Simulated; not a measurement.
# InSe: a test of stability by relaxation, part 2 of 4

This session takes InSe and sets out to break the symmetry and see whether a relaxation comes back.

DFT PBEsol, scalar-relativistic, plane waves, PAW. Earlier steps stand in the parts before.

## 5. Relaxation of the disturbed structure

input.yaml reads:

```yaml
crystal:
  lattice:
    - [4.00823383, 0.0, 0.0]
    - [-2.004116915, 3.4712323211, 0.0]
    - [0.0, 0.0, 16.8669192817]
  atoms:
    - { symbol: In, position: [0.0102547933, 0.0344247284, 0.5746525311] }
    - { symbol: In, position: [-0.0147707161, 0.0024427563, 0.4160591697] }
    - { symbol: In, position: [0.3350847038, 0.6328097731, 0.9168933903] }
    - { symbol: In, position: [0.3645079298, 0.7030582689, 0.0843559277] }
    - { symbol: Se, position: [0.6561767494, 0.3304766836, 0.83963011] }
    - { symbol: Se, position: [0.655288441, 0.3123305314, 0.1647905013] }
    - { symbol: Se, position: [0.2922065778, 0.6026381464, 0.6565135416] }
    - { symbol: Se, position: [0.3679181876, 0.7151524453, 0.3471048284] }
basis:
  ecutwfc: 420
kpoints:
  mp_grid: { grid: [6, 6, 2] }
hamiltonian:
  xc: pbesol
scf:
  occupations: { method: gaussian, width: 0.03 }
output:
  forces: true
  stress: true
  eigenvalues: true
relax:
  adjacent_minimum: "off"
  f_tol: 0.01
  max_steps: 80
  cell: { stress_tol: 0.1 }
```

Launch:

```console
$ dft run input.yaml --threads 2 --pin off --max-ram 5120MiB --backend cpu --events-out ev --progress --plain --runs-dir out
```

Log:

```text
Warning: RAYON_NUM_THREADS=2 ignored (pool sized by the plan → 2); use --threads N
Engine: dft, x86_64-unknown-linux-gnu
Pseudopotentials: kind: paw
Pseudopotential: In, paw, valence charge 13, recommended cutoff 420 eV (normal), In.paw
Pseudopotential: Se, paw, valence charge 16, recommended cutoff 420 eV (normal), Se.paw
Functional definition: PBEsol
  exchange = pbesol_x
  correlation = pbesol_c
Crystal: 8 atoms, lattice volume = 234.678 Å³
Basis set: ecut = 420 eV, 4629 PW (Γ), exchange–correlation on 54×54×240 points (8 copies of the dense FFT grid, shifted against one another)
Bands: 70, of which v1, the nominal top of the filled ones, is band 58 counted from 1 (57 counted from 0)
Symmetry: 1 space group operations
Space group: P1 (ITA 1), of the structure as read, at distance tolerance 6.2e-5 Å
k-points: 40 of 72 (time reversal used)
Non-local potential: In, projectors of the file, l = 0: 2, l = 1: 2, l = 2: 2, l = 3: 2
Non-local potential: Se, projectors of the file, l = 0: 2, l = 1: 2, l = 2: 3, l = 3: 1
PAW form: soft (Blöchl's): semilocal exchange-correlation on the pseudo side does not see the compensation charge
PAW frozen core: In, regenerated for the run's functional, and the local potential with it (the file was generated under x = pbe(κ = 0.804, μ = 0.2195149727645171), c = pbe(β = 0.06672455060314922))
PAW frozen core: Se, regenerated for the run's functional, and the local potential with it (the file was generated under x = pbe(κ = 0.804, μ = 0.2195149727645171), c = pbe(β = 0.06672455060314922))
PAW one-centre angular grid: In, 590 points (default); XC on 64 Gauss nodes
PAW one-centre angular grid: Se, 590 points (default); XC on 64 Gauss nodes
Initial density: superposition of atomic densities (neutral atoms: chi_scale 0, normalization atom), corrected by the library's trained network
Initial wavefunctions: pseudopotential atomic-orbital guess
Functional: x = pbesol(κ = 0.804, μ = 0.12345679012345678), c = pbesol(β = 0.046)
SCF iter   1: F=—  HF=-43801.605626 eV  |F-HF|=—  |Δ(HF+E_count)|=         —  Δρ=4.26e-3  dr2=8.95e-2  ethr=1.77e-3  ⟨swp⟩=6.1  Hψ=11083  notcnv=0  defer=6
preconditioner: auto → Resta (q_TF=auto, 2.426 Å⁻¹)  ε∞=3.3  [insulator: Δε(μ)=0.366 eV  Ē_g=13.863 eV  σ=0.030 eV  W_gap=1.00  n_scr=66 (ndim 8)  ℏωp=21.1 eV  f_vac=0.085  D(μ)=0.00/eV (n_scr^D=0)  ε∞_Penn≈3.3]
SCF iter   2: F=—  HF=-43801.585255 eV  |F-HF|=—  |Δ(HF+E_count)|=   2.04e-2  Δρ=1.43e-3  dr2=5.60e-3  ethr=7.72e-5  ⟨swp⟩=3.2  Hψ=5264  notcnv=0  defer=310
SCF iter   3: F=—  HF=-43801.584473 eV  |F-HF|=—  |Δ(HF+E_count)|=   7.83e-4  Δρ=6.57e-4  dr2=1.40e-3  ethr=4.83e-6  ⟨swp⟩=2.1  Hψ=3882  notcnv=0  defer=310
SCF iter   4: F=—  HF=-43801.584609 eV  |F-HF|=—  |Δ(HF+E_count)|=   1.36e-4  Δρ=2.43e-4  dr2=6.38e-4  ethr=1.21e-6  ⟨swp⟩=2.0  Hψ=3104  notcnv=0  defer=310
SCF iter   5: F=—  HF=-43801.584615 eV  |F-HF|=—  |Δ(HF+E_count)|=   6.23e-6  Δρ=1.21e-4  dr2=1.75e-4  ethr=5.50e-7  ⟨swp⟩=2.0  Hψ=2864  notcnv=0  defer=310
SCF iter   6: F=—  HF=-43801.584620 eV  |F-HF|=—  |Δ(HF+E_count)|=   4.75e-6  Δρ=4.46e-5  dr2=1.13e-5  ethr=1.51e-7  ⟨swp⟩=1.9  Hψ=2764  notcnv=0  defer=310
SCF iter   7: F=—  HF=-43801.584661 eV  |F-HF|=—  |Δ(HF+E_count)|=   4.10e-5  Δρ=1.32e-5  dr2=1.27e-6  ethr=9.78e-9  ⟨swp⟩=2.0  Hψ=3126  notcnv=0  defer=310
SCF iter   8: F=-43801.584661 eV  HF=-43801.584661 eV  |F-HF|=8.82e-8  |Δ(HF+E_count)|=   3.40e-7  Δρ=4.29e-6  dr2=5.17e-8  ethr=8.62e-11  ⟨swp⟩=8.8  Hψ=14462  notcnv=0
SCF 1 converged in 8 iterations: F = -43801.584661 eV  dr2 = 5.17e-8
relax step   1: F+E_penalty+E_count = -43801.58466134 eV  Δ(F+E_penalty+E_count) = +0.000e0 eV  max|allowed force component| = 2.034e0 eV/Å  Δτ_max = 0.0000 Å  P = +1.077 GPa  Ω = 234.678 Å³  (8 SCF iters, dr2 threshold 1.00e-7 eV, accepted)
Crystal: 8 atoms, lattice volume = 231.691 Å³
Basis set: ecut = 420 eV, 4557 PW (Γ), exchange–correlation on 54×54×240 points (8 copies of the dense FFT grid, shifted against one another)
Initial density: handed on by an earlier stage of this run
Initial wavefunctions: those handed on with the density
iter 1 solved again at ethr=2.52e-4 eV; its pass at ethr=3.10e-3 eV (dr2=2.93e-1 eV) is discarded
SCF iter   1: F=—  HF=-43802.342106 eV  |F-HF|=—  |Δ(HF+E_count)|=         —  Δρ=1.20e-2  dr2=2.96e-1  ethr=2.52e-4  ⟨swp⟩=2.5  Hψ=13209  notcnv=0
preconditioner: auto → Resta (q_TF=auto, 2.431 Å⁻¹)  ε∞=3.3  [insulator: Δε(μ)=0.377 eV  Ē_g=13.993 eV  σ=0.030 eV  W_gap=1.00  n_scr=66 (ndim 8)  ℏωp=21.3 eV  f_vac=0.077  D(μ)=0.00/eV (n_scr^D=0)  ε∞_Penn≈3.3]
SCF iter   2: F=—  HF=-43802.253523 eV  |F-HF|=—  |Δ(HF+E_count)|=   8.86e-2  Δρ=5.14e-3  dr2=5.47e-2  ethr=2.52e-4  ⟨swp⟩=3.5  Hψ=5215  notcnv=0  defer=5
SCF iter   3: F=—  HF=-43802.242646 eV  |F-HF|=—  |Δ(HF+E_count)|=   1.09e-2  Δρ=1.61e-3  dr2=3.04e-2  ethr=4.72e-5  ⟨swp⟩=3.4  Hψ=5451  notcnv=0  defer=48
SCF iter   4: F=—  HF=-43802.239810 eV  |F-HF|=—  |Δ(HF+E_count)|=   2.84e-3  Δρ=7.30e-4  dr2=3.22e-3  ethr=2.62e-5  ⟨swp⟩=2.0  Hψ=3310  notcnv=0  defer=224
SCF iter   5: F=—  HF=-43802.239703 eV  |F-HF|=—  |Δ(HF+E_count)|=   1.07e-4  Δρ=2.50e-4  dr2=2.80e-4  ethr=2.78e-6  ⟨swp⟩=2.0  Hψ=3223  notcnv=0  defer=224
SCF iter   6: F=—  HF=-43802.239706 eV  |F-HF|=—  |Δ(HF+E_count)|=   2.24e-6  Δρ=8.36e-5  dr2=2.37e-5  ethr=2.41e-7  ⟨swp⟩=2.0  Hψ=4875  notcnv=0  defer=224
SCF iter   7: F=—  HF=-43802.239716 eV  |F-HF|=—  |Δ(HF+E_count)|=   1.03e-5  Δρ=3.28e-5  dr2=3.65e-6  ethr=2.04e-8  ⟨swp⟩=2.0  Hψ=4832  notcnv=0  defer=224
SCF iter   8: F=-43802.239719 eV  HF=-43802.239719 eV  |F-HF|=5.76e-8  |Δ(HF+E_count)|=   3.32e-6  Δρ=8.51e-6  dr2=3.43e-7  ethr=6.90e-10  ⟨swp⟩=9.0  Hψ=13544  notcnv=0
SCF 2 converged in 8 iterations: F = -43802.239719 eV  dr2 = 3.43e-7
relax step   2: F+E_penalty+E_count = -43802.23971919 eV  Δ(F+E_penalty+E_count) = -6.551e-1 eV  max|allowed force component| = 8.729e-1 eV/Å  Δτ_max = 0.1951 Å  P = +1.068 GPa  Ω = 231.691 Å³  energy of the carried Pulay correction = +5.274e-4 eV  (8 SCF iters, dr2 threshold 8.00e-7 eV, accepted)
Crystal: 8 atoms, lattice volume = 244.627 Å³
Basis set: ecut = 420 eV, 4781 PW (Γ), exchange–correlation on 54×54×240 points (8 copies of the dense FFT grid, shifted against one another)
iter 1 solved again at ethr=2.14e-4 eV; its pass at ethr=3.10e-3 eV (dr2=2.48e-1 eV) is discarded
SCF iter   1: F=—  HF=-43802.331121 eV  |F-HF|=—  |Δ(HF+E_count)|=         —  Δρ=7.72e-3  dr2=2.47e-1  ethr=2.14e-4  ⟨swp⟩=2.4  Hψ=12838  notcnv=0
preconditioner: auto → Resta (q_TF=auto, 2.409 Å⁻¹)  ε∞=3.2  [insulator: Δε(μ)=0.339 eV  Ē_g=13.818 eV  σ=0.030 eV  W_gap=1.00  n_scr=66 (ndim 8)  ℏωp=20.7 eV  f_vac=0.118  D(μ)=0.00/eV (n_scr^D=0)  ε∞_Penn≈3.2]
SCF iter   2: F=—  HF=-43802.273582 eV  |F-HF|=—  |Δ(HF+E_count)|=   5.75e-2  Δρ=3.23e-3  dr2=2.38e-2  ethr=2.13e-4  ⟨swp⟩=3.5  Hψ=4184  notcnv=0  defer=3
SCF iter   3: F=—  HF=-43802.269633 eV  |F-HF|=—  |Δ(HF+E_count)|=   3.95e-3  Δρ=1.43e-3  dr2=9.14e-3  ethr=2.06e-5  ⟨swp⟩=2.5  Hψ=4874  notcnv=0  defer=23
SCF iter   4: F=—  HF=-43802.269367 eV  |F-HF|=—  |Δ(HF+E_count)|=   2.66e-4  Δρ=5.56e-4  dr2=2.73e-3  ethr=7.88e-6  ⟨swp⟩=2.4  Hψ=3904  notcnv=0  defer=29
SCF iter   5: F=—  HF=-43802.269394 eV  |F-HF|=—  |Δ(HF+E_count)|=   2.76e-5  Δρ=2.43e-4  dr2=1.96e-4  ethr=2.36e-6  ⟨swp⟩=1.5  Hψ=2857  notcnv=0  defer=29
SCF iter   6: F=—  HF=-43802.269518 eV  |F-HF|=—  |Δ(HF+E_count)|=   1.24e-4  Δρ=6.77e-5  dr2=2.16e-5  ethr=1.69e-7  ⟨swp⟩=2.0  Hψ=5098  notcnv=0  defer=29
SCF iter   7: F=—  HF=-43802.269537 eV  |F-HF|=—  |Δ(HF+E_count)|=   1.96e-5  Δρ=2.90e-5  dr2=4.08e-6  ethr=1.86e-8  ⟨swp⟩=2.0  Hψ=5059  notcnv=0  defer=29
SCF iter   8: F=-43802.269547 eV  HF=-43802.269546 eV  |F-HF|=6.04e-7  |Δ(HF+E_count)|=   8.70e-6  Δρ=8.74e-6  dr2=2.99e-7  ethr=6.90e-10  ⟨swp⟩=8.0  Hψ=12620  notcnv=0
SCF 3 converged in 8 iterations: F = -43802.269547 eV  dr2 = 2.99e-7
relax step   3: F+E_penalty+E_count = -43802.26954653 eV  Δ(F+E_penalty+E_count) = -2.983e-2 eV  max|allowed force component| = 3.073e-1 eV/Å  Δτ_max = 0.1263 Å  P = -0.354 GPa  Ω = 244.627 Å³  energy of the carried Pulay correction = -1.682e-3 eV  (8 SCF iters, dr2 threshold 8.00e-7 eV, accepted)
[... 13 lines left out ...]
relax step   4: F+E_penalty+E_count = -43802.30096056 eV  Δ(F+E_penalty+E_count) = -3.141e-2 eV  max|allowed force component| = 1.393e-1 eV/Å  Δτ_max = 0.1490 Å  P = -0.220 GPa  Ω = 235.585 Å³  energy of the carried Pulay correction = -1.581e-4 eV  (8 SCF iters, dr2 threshold 8.00e-7 eV, accepted)
[... 11 lines left out ...]
relax step   5: F+E_penalty+E_count = -43802.30661198 eV  Δ(F+E_penalty+E_count) = -5.651e-3 eV  max|allowed force component| = 3.713e-3 eV/Å  Δτ_max = 0.0331 Å  P = -0.016 GPa  Ω = 235.125 Å³  energy of the carried Pulay correction = -7.799e-5 eV  (6 SCF iters, dr2 threshold 8.00e-7 eV, accepted)
[... 14 lines left out ...]
relax step   6: F+E_penalty+E_count = -43802.30682265 eV  Δ(F+E_penalty+E_count) = -2.107e-4 eV  max|allowed force component| = 4.010e-3 eV/Å  Δτ_max = 0.0159 Å  P = +0.009 GPa  Ω = 234.790 Å³  energy of the carried Pulay correction = -1.951e-5 eV  (9 SCF iters, accepted)
Initial wavefunctions: pseudopotential atomic-orbital guess (no wavefunctions were taken with the density)
iter 1 solved again at ethr=1.47e-8 eV; its pass at ethr=3.10e-3 eV (dr2=1.71e-5 eV) is discarded
SCF iter   1: F=—  HF=-43802.306652 eV  |F-HF|=—  |Δ(HF+E_count)|=         —  Δρ=6.85e-5  dr2=2.30e-7  ethr=1.47e-8  ⟨swp⟩=3.1  Hψ=19239  notcnv=0
preconditioner: auto → Resta (q_TF=auto, 2.426 Å⁻¹)  ε∞=3.3  [insulator: Δε(μ)=0.360 eV  Ē_g=13.889 eV  σ=0.030 eV  W_gap=1.00  n_scr=66 (ndim 8)  ℏωp=21.1 eV  f_vac=0.078  D(μ)=0.00/eV (n_scr^D=0)  ε∞_Penn≈3.3]
SCF iter   2: F=—  HF=-43802.306795 eV  |F-HF|=—  |Δ(HF+E_count)|=   1.43e-4  Δρ=3.46e-5  dr2=5.82e-8  ethr=1.98e-10  ⟨swp⟩=2.0  Hψ=3432  notcnv=0
SCF iter   3: F=—  HF=-43802.306830 eV  |F-HF|=—  |Δ(HF+E_count)|=   3.49e-5  Δρ=4.20e-7  dr2=1.00e-9  ethr=5.01e-11  ⟨swp⟩=2.0  Hψ=3510  notcnv=0
SCF iter   4: F=-43802.306830 eV  HF=-43802.306830 eV  |F-HF|=1.46e-10  |Δ(HF+E_count)|=   2.23e-9  Δρ=1.44e-7  dr2=3.16e-10  ethr=1.00e-12  ⟨swp⟩=5.0  Hψ=10644  notcnv=0
SCF 7 converged in 4 iterations: F = -43802.306830 eV  dr2 = 3.16e-10
relax step   7: F+E_penalty+E_count = -43802.30683011 eV  Δ(F+E_penalty+E_count) = -7.460e-6 eV  max|allowed force component| = 3.998e-3 eV/Å  Δτ_max = 0.0000 Å  P = +0.009 GPa  Ω = 234.790 Å³  stress off target by 3.37e-2 GPa  SCF on the basis re-selected at this cell (its energy is not comparable with the rows above)  (4 SCF iters)
basis re-selected at this cell: Δ(F+E_penalty+E_count) = -7.460e-6 eV, ΔP = -0.000 GPa vs the last step (what re-selecting the basis moved, of the pressure what is left beyond the Pulay correction that the steps carried, after the strain that the cell walked since its last selection, with what the two solves' SCF thresholds leave and, on support functions, any second-order correction that the steps lacked; it is no measure of the basis error at this ecutwfc). This SCF's stress stands 3.37e-2 GPa from its target on what of the cell is left free (relax.cell.stress_tol is 1.00e-1 GPa) and its largest allowed force component is 4.00e-3 eV/Å (relax.f_tol is 1.00e-2 eV/Å): within both
SCF converged after 4 iterations
Free energy (F): -43802.306830 eV
Harris-Foulkes:  -43802.306830 eV  (|F-HF|=1.46e-10)
Internal energy: -43802.306830 eV  (E = F + TS)
E sigma→0 (E₀):  -43802.306830 eV
Fermi energy:    7.262365 eV
--- Per-component energies (eV) ---
  E_band       = -1847.115148
  E_kinetic    = 1446.276877
  E_local      = -15858.274525  (includes V_loc(G=0)·N_el)
  E_nonlocal   = -896.893925
  E_hartree    = 7296.410935
  E_xc         = -1265.800066
  E_vxc        = -789.990545  (∫ρ·V_xc dr)
  E_paw        = -23808.212686  (= ΣΔE_a)
  E_vpaw       = -341.052703  (= ΣTr[D̂ρ^β])
  E_aug_tail   = -0.002311  (compensation charges beyond the density's cutoff)
  E_ewald      = -10720.788541
  E_core_change = 4.977412  (= ΣΔE_core)
  E_smearing   = -0.000000  (= −TS)
  E_closure    = 0.000000  (closes the sum)
  Σ components = -43802.306830   (vs F -43802.306830, Δ=0.00e0)
--- Forces (eV/Å), atoms counted from 1 ---
  atom   1  In     0.00097288     0.00252367    -0.00399814
  atom   2  In    -0.00082846    -0.00246508     0.00126710
  atom   3  In     0.00094699    -0.00137669     0.00065281
  atom   4  In    -0.00073763     0.00208728    -0.00044879
  atom   5  Se    -0.00149258     0.00255713    -0.00029357
  atom   6  Se     0.00020032    -0.00320291     0.00272969
  atom   7  Se     0.00019279    -0.00213848     0.00217137
  atom   8  Se     0.00074568     0.00201506    -0.00208076
  max |Σ_I F_I| component: 2.82e-7 eV/Å
--- Stress (GPa, compression-positive) ---
        0.012798      -0.003515       0.002357
       -0.003515       0.008990      -0.025943
        0.002357      -0.025943       0.004707
  P = ⅓ Tr σ = 0.0088 GPa (0.088 kbar)
--- Band table (eV; the first three rows and the last of 40) ---
  k-point 0: bands = ["-40.4160", "-40.4160", "-40.4154", "-40.4154", "-40.4146", "-40.4146", "-40.4131", "-40.4131", "-40.3892", "-40.3891", "-40.3884", "-40.3883", "-40.3874", "-40.3872", "-40.3858", "-40.3857", "-40.3790", "-40.3782", "-40.3771", "-40.3755", "-7.6738", "-7.6683", "-7.4744", "-7.4743", "-7.4688", "-7.4687", "-7.3841", "-7.3840", "-7.3787", "-7.3786", "-7.3749", "-7.3748", "-7.3693", "-7.3692", "-7.1912", "-7.1912", "-7.1883", "-7.1858", "-7.1858", "-7.1777", "-6.4427", "-6.2880", "-6.1997", "-6.0380", "0.7165", "1.0466", "2.7824", "3.6577", "5.5531", "5.7313", "5.7351", "5.8061", "5.8099", "5.8895", "5.8898", "5.9709", "5.9714", "7.0826", "7.4421", "8.7187", "9.0903", "9.1582", "11.3098", "11.3124", "11.3908", "11.3914", "12.3258", "12.5490", "12.5524", "12.6732"]
  k-point 1: bands = ["-40.4160", "-40.4160", "-40.4154", "-40.4154", "-40.4146", "-40.4146", "-40.4131", "-40.4131", "-40.3892", "-40.3891", "-40.3884", "-40.3883", "-40.3874", "-40.3872", "-40.3858", "-40.3857", "-40.3790", "-40.3782", "-40.3771", "-40.3755", "-7.6738", "-7.6683", "-7.4744", "-7.4743", "-7.4688", "-7.4687", "-7.3841", "-7.3840", "-7.3787", "-7.3786", "-7.3749", "-7.3748", "-7.3693", "-7.3692", "-7.1912", "-7.1912", "-7.1858", "-7.1858", "-7.1853", "-7.1810", "-6.3901", "-6.3858", "-6.0972", "-6.0951", "0.8601", "0.8644", "3.1856", "3.1935", "5.7565", "5.7598", "5.7633", "5.7670", "5.9363", "5.9366", "5.9418", "5.9426", "6.1577", "6.1897", "8.2163", "8.2752", "9.1381", "9.1557", "11.3456", "11.3471", "11.3520", "11.3537", "12.5414", "12.5881", "12.6084", "12.6099"]
  k-point 2: bands = ["-40.4160", "-40.4159", "-40.4154", "-40.4153", "-40.4146", "-40.4146", "-40.4131", "-40.4130", "-40.3892", "-40.3891", "-40.3884", "-40.3883", "-40.3874", "-40.3873", "-40.3858", "-40.3857", "-40.3790", "-40.3782", "-40.3770", "-40.3755", "-7.6788", "-7.6732", "-7.5640", "-7.5534", "-7.5005", "-7.4872", "-7.4713", "-7.4657", "-7.3826", "-7.3770", "-7.3650", "-7.3600", "-7.3595", "-7.3544", "-7.2357", "-7.2294", "-7.1934", "-7.1880", "-7.1031", "-7.0982", "-6.1481", "-6.0151", "-5.9297", "-5.7874", "0.8966", "1.1165", "2.8659", "3.1689", "4.3623", "4.4812", "4.6959", "5.3148", "5.3886", "5.4966", "5.5991", "5.7196", "5.9814", "6.8501", "8.6939", "9.1939", "9.7190", "9.8599", "10.7223", "10.7709", "11.5229", "11.5258", "11.6306", "11.8207", "12.8292", "13.0694"]
  k-point 39: bands = ["-40.4160", "-40.4157", "-40.4153", "-40.4151", "-40.4146", "-40.4143", "-40.4131", "-40.4128", "-40.3892", "-40.3891", "-40.3884", "-40.3884", "-40.3874", "-40.3873", "-40.3858", "-40.3858", "-40.3788", "-40.3781", "-40.3769", "-40.3754", "-7.8054", "-7.8005", "-7.6982", "-7.6937", "-7.6094", "-7.6039", "-7.4728", "-7.4671", "-7.4048", "-7.3992", "-7.3087", "-7.3036", "-7.3032", "-7.2980", "-7.2605", "-7.2551", "-7.1982", "-7.1928", "-7.0226", "-7.0177", "-5.1538", "-5.1528", "-5.0322", "-5.0299", "0.6511", "0.6599", "1.3915", "1.4075", "3.6594", "3.7411", "4.5193", "4.6606", "4.6653", "4.6979", "4.9871", "4.9898", "5.3814", "5.5200", "8.2323", "8.3369", "8.7863", "9.0966", "10.3043", "10.5756", "10.8870", "10.9329", "11.5615", "11.5663", "13.6608", "13.7910"]
--- Relaxed structure (6 steps of the walk, 6 accepted, 1 SCFs on fresh bases) ---
  F+E_penalty+E_count = -43802.30683011 eV   max|allowed force component| = 3.998e-3 eV/Å   (the final SCF, on the basis selected at the relaxed cell)
  cell:  # Å, volume = 234.7897 Å³
    - [4.010113703433078, 0.0005329703996623573, -0.00024408416661581507]
    - [-2.0045952858109644, 3.4728340845676273, 0.004606263713801281]
    - [-0.0010271226956462185, 0.021789093119188547, 16.85799011215984]
  atoms:
    - { symbol: In, position: [-0.0016250173156162038, -0.0008940631075564269, 0.5825639392985886] }
    - { symbol: In, position: [-0.00031537665651222503, 0.0011234314100659333, 0.41785250663620216] }
    - { symbol: In, position: [0.33435696793803515, 0.6669276237918546, 0.9174575985540533] }
    - { symbol: In, position: [0.33411997759051804, 0.6661898955372013, 0.08213931447400799] }
    - { symbol: Se, position: [0.6681708532167123, 0.3344084820730325, 0.8417681044553981] }
    - { symbol: Se, position: [0.6671130768925883, 0.33204708947582445, 0.15782183086835805] }
    - { symbol: Se, position: [0.3314674010535524, 0.6650073862576718, 0.6582238872754085] }
    - { symbol: Se, position: [0.333378783880722, 0.6685234879619063, 0.3421728185379838] }
```

Run time: 1.8 min. Hardware: 2 threads of Intel Xeon 6975P-C (Granite Rapids), shared host; peak memory 0.87 GiB.

The steps of the relaxation:

| step | E - E(step 1) (eV/cell) | largest force component (eV/Å) | pressure (GPa) | volume (Å³) |
| --- | --- | --- | --- | --- |
| 1 | 0.0000 | 2.0342 | 1.08 | 234.68 |
| 2 | -0.6551 | 0.8729 | 1.07 | 231.69 |
| 3 | -0.6849 | 0.3073 | -0.35 | 244.63 |
| 4 | -0.7163 | 0.1393 | -0.22 | 235.59 |
| 5 | -0.7220 | 0.0037 | -0.02 | 235.12 |
| 6 | -0.7222 | 0.0040 | 0.01 | 234.79 |
| 7 | -0.7222 | 0.0040 | 0.01 | 234.79 |

Step 1 is the start. Step 7 repeats the geometry before it on a plane-wave basis chosen anew for that cell, so its energy need not be comparable with the rows above.

|  | before | after | change |
| --- | --- | --- | --- |
| a (Å) | 4.008 | 4.010 | 0.0 % |
| b (Å) | 4.008 | 4.010 | 0.0 % |
| c (Å) | 16.867 | 16.858 | -0.1 % |
| α (°) | 90.00 | 89.87 | -0.1 % |
| γ (°) | 120.00 | 119.99 | 0.0 % |
| volume (Å³/atom) | 29.33 | 29.35 | 0.0 % |
| shortest distance (Å) | 2.408 | 2.643 | +9.8 % |
| space group (0.01 Å) | P1 | P1 | same |

## 6. Breaking the symmetry

All atoms moved at random, sigma 0.4 Å a component. Displacements in the unstrained cell, with the mean shift removed:

```
atom  ux (Å)  uy (Å)  uz (Å)
 In1  -0.330  -0.505  -0.330
 In2   0.103   0.558   1.089
 In3  -0.189  -0.452  -0.142
 In4  -0.104   0.066   0.197
 Se5   0.254  -0.483  -0.068
 Se6   0.226   0.954  -0.062
 Se7  -0.060  -0.238  -0.667
 Se8   0.099   0.100  -0.016
```

[end of part 2 of 4]
